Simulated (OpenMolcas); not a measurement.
# Co³⁺ among point charges: CASSCF and CASPT2 levels and susceptibility, part 2 of 2

Aim: the splitting of the states of Co³⁺ in the field of 6 point charges, its lowest levels with spin-orbit coupling and its magnetic susceptibility.

OpenMolcas 26.06; ANO-RCC-VDZP, DKH2, active space 6 electrons in 5 orbitals (3d), orbitals: per spin and parity. Surroundings: 6 point charges of -2 e arranged as a trigonal antiprism (D3d), 1.93 Å from the ion, with a polar angle of 56.4° against the regular 54.74°.

### Step 7. CASPT2: IPEA 0.25, imaginary shift 0.1 (closed shells correlated: 3s 3p)

File a.inp:

```
>>> COPY JOB001 $Project.JobIph
&CASPT2
Multistate=5 1 2 3 4 5
NoMult
Frozen=2 3
IPEA=0.25
Imaginary=0.1
MaxIter=60
WThr=0.0 0.3 0.05
PrWF=0.5
NoMix
>>> COPY JOB002 $Project.JobIph
&CASPT2
Multistate=45 1 2 3 4 5 6 7 8 9 10 11 12 13 14 15 16 17 18 19 20 21 22
23 24 25 26 27 28 29 30 31 32 33 34 35 36 37 38 39 40 41 42 43 44 45
NoMult
Frozen=2 3
IPEA=0.25
Imaginary=0.1
MaxIter=60
WThr=0.0 0.3 0.05
PrWF=0.5
NoMix
>>> COPY JOB003 $Project.JobIph
&CASPT2
Multistate=50 1 2 3 4 5 6 7 8 9 10 11 12 13 14 15 16 17 18 19 20 21 22
23 24 25 26 27 28 29 30 31 32 33 34 35 36 37 38 39 40 41 42 43 44 45 46
47 48 49 50
NoMult
Frozen=2 3
IPEA=0.25
Imaginary=0.1
MaxIter=60
WThr=0.0 0.3 0.05
PrWF=0.5
NoMix
```

Log (excerpt; [...] marks lines left out):

```text
[...]
      Active orbitals                            5   0
[...]
      E2 (Variational):          -0.3123014302
      Total energy:           -1400.0432944702
[...]
::    CASPT2 Root  1     Total energy:  -1400.04329447
::    CASPT2 Root  2     Total energy:  -1400.03840475
[...]
::    CASPT2 Root 27     Total energy:  -1399.83033806
::    CASPT2 Root 28     Total energy:  -1399.83094967
::    CASPT2 Root 29     Total energy:  -1399.84504652
::    CASPT2 Root 30     Total energy:  -1399.82777993
```

This run: 4.2 s of run time, 1 thread, shared host.

SS-CASPT2: lowest energy less the reference's lowest, -0.3123 hartree; reference weights 0.877 to 0.957.

States without spin-orbit coupling:

| state | degeneracy | E (cm-1) | free-ion L (%) |
| --- | --- | --- | --- |
| 5A1 | 1 | 0 | D (100) |
| 5E | 2 | 1059 | D (100) |
| 5E | 2 | 6079 | D (100) |
| 3A2 | 1 | 19624 | H (68) |
| 3E | 2 | 21294 | H (80) |
| 3A1 | 1 | 22237 | H (88) |
| 3E | 2 | 23300 | H (60) |
| 3E | 2 | 24362 | H (87) |
| 3E | 2 | 26131 | P (68) |
| 3A2 | 1 | 26270 | H (70) |
| 3E | 2 | 27333 | H (87) |
| 3A2 | 1 | 27493 | P (56) |
| 1A2 | 1 | 27533 | I (85) |
| 3A1 | 1 | 27696 | G (65) |
| 1A1 | 1 | 27730 | I (63) |
| 3E | 2 | 28393 | F (49) |
| 1A1 | 1 | 29143 | I (86) |
| 3E | 2 | 30048 | G (47) |
| 3A1 | 1 | 30129 | F (60) |
| 3A2 | 1 | 30333 | F (81) |
| 1E | 2 | 30420 | I (68) |
| 3E | 2 | 30559 | F (46) |
| 3A2 | 1 | 30601 | F (57) |
| 3E | 2 | 32874 | G (87) |

With spin-orbit coupling:

```json
{"E (cm-1)": "0", "Degeneracy": "1", "Label": "A1", "2S+1": "5", "g": ""}
{"E (cm-1)": "32", "Degeneracy": "2", "Label": "E", "2S+1": "5", "g": "0.00 0.00 3.96"}
{"E (cm-1)": "140", "Degeneracy": "2", "Label": "E", "2S+1": "5", "g": "0.00 0.00 7.80"}
{"E (cm-1)": "1080", "Degeneracy": "2", "Label": "E", "2S+1": "5", "g": "0.00 0.00 8.91"}
{"E (cm-1)": "1140", "Degeneracy": "1", "Label": "A2", "2S+1": "5", "g": ""}
{"E (cm-1)": "1260", "Degeneracy": "1", "Label": "A1", "2S+1": "5", "g": ""}
{"E (cm-1)": "1330", "Degeneracy": "2", "Label": "E", "2S+1": "5", "g": "0.00 0.00 1.29"}
{"E (cm-1)": "1390", "Degeneracy": "1", "Label": "A2", "2S+1": "5", "g": ""}
{"E (cm-1)": "1390", "Degeneracy": "2", "Label": "E", "2S+1": "5", "g": "0.00 0.00 2.32"}
{"E (cm-1)": "1410", "Degeneracy": "1", "Label": "A1", "2S+1": "5", "g": ""}
{"E (cm-1)": "6200", "Degeneracy": "2", "Label": "E", "2S+1": "5", "g": "0.00 0.00 8.21"}
{"E (cm-1)": "6250", "Degeneracy": "1", "Label": "A2", "2S+1": "5", "g": ""}
{"E (cm-1)": "6270", "Degeneracy": "1", "Label": "A1", "2S+1": "5", "g": ""}
{"E (cm-1)": "6330", "Degeneracy": "2", "Label": "E", "2S+1": "5", "g": "0.00 0.00 0.99"}
{"E (cm-1)": "6400", "Degeneracy": "2", "Label": "E", "2S+1": "5", "g": "0.00 0.00 2.67"}
{"E (cm-1)": "6480", "Degeneracy": "1", "Label": "A2", "2S+1": "5", "g": ""}
{"E (cm-1)": "6480", "Degeneracy": "1", "Label": "A1", "2S+1": "5", "g": ""}
{"E (cm-1)": "19720", "Degeneracy": "1", "Label": "A1", "2S+1": "3", "g": ""}
{"E (cm-1)": "19790", "Degeneracy": "2", "Label": "E", "2S+1": "3", "g": "0.00 0.00 4.45"}
{"E (cm-1)": "21300", "Degeneracy": "2", "Label": "E", "2S+1": "3", "g": "0.00 0.00 8.88"}
{"E (cm-1)": "21500", "Degeneracy": "1", "Label": "A1", "2S+1": "3", "g": ""}
{"E (cm-1)": "21510", "Degeneracy": "2", "Label": "E", "2S+1": "3", "g": "0.00 0.00 4.85"}
{"E (cm-1)": "21650", "Degeneracy": "1", "Label": "A2", "2S+1": "3", "g": ""}
{"E (cm-1)": "22370", "Degeneracy": "1", "Label": "A2", "2S+1": "3", "g": ""}
```

Powder χT (cm³ K/mol): 0.37 at 2 K, 0.91 at 5 K, 1.79 at 10 K, 2.89 at 20 K, 3.67 at 50 K, 3.90 at 100 K, 3.96 at 150 K, 3.99 at 200 K, 4.01 at 250 K, 4.03 at 300 K.

### Step 8. The methods side by side

A. CASSCF
B. SS-CASPT2, IPEA 0.25, imaginary shift 0.1 (closed shells correlated: 3s 3p)

| method | ground state | first state of that spin (cm-1) | first gap with spin-orbit (cm-1) | χT at 300 K |
| --- | --- | --- | --- | --- |
| A | 5A1 | 5E 1040 | 32.2 | 4.07 |
| B | 5A1 | 5E 1059 | 32.2 | 4.03 |

### Step 9. What came out

The summary covers parts 1 to 2.

| quantity | value |
| --- | --- |
| method | SS-CASPT2, IPEA 0.25, imaginary shift 0.1 (closed shells correlated: 3s 3p) |
| spin-free ground state | 5A1, 1-fold in its orbital part |
| first state of the same spin within the active space | 5E at 1060 cm⁻¹ |
| lowest level | 1-fold A1 |
| next level | 32.2 cm⁻¹ |
| χT at 300 K | 4.03 cm³ K/mol |
| effective moment at 300 K | 5.68 μB |

Cost by method:

| method | time of its own steps | time with the reference |
| --- | --- | --- |
| A. CASSCF | 19 s | 19 s |
| B. SS-CASPT2, IPEA 0.25, imaginary shift 0.1, +3s 3p | 4.2 s | 23 s |

Times are of one thread on a shared host.

**Reading.** The spin-free ground state (5A1) comes to 100 % from free-ion D terms and keeps the highest spin of the shell. χT at 300 K is 4.03, against 3.01 cm³ K/mol for the spin alone, so orbital moment adds to it. An active space of the d shell alone favours high spin; real ions in strong fields can be low spin. CASPT2 does not keep the components of a term degenerate, and the means are used. The field of point charges can differ much from that of real complexes. With metal d orbitals alone active, the gaps between spin states are rough; where two lie within a few thousand cm-1, their order is open. This is an electrostatic model: the charges have no orbitals.

Of two timed runs behind this, the shorter needed 4.2 s of wall time and the longer 19 s, on one thread (processor not recorded).
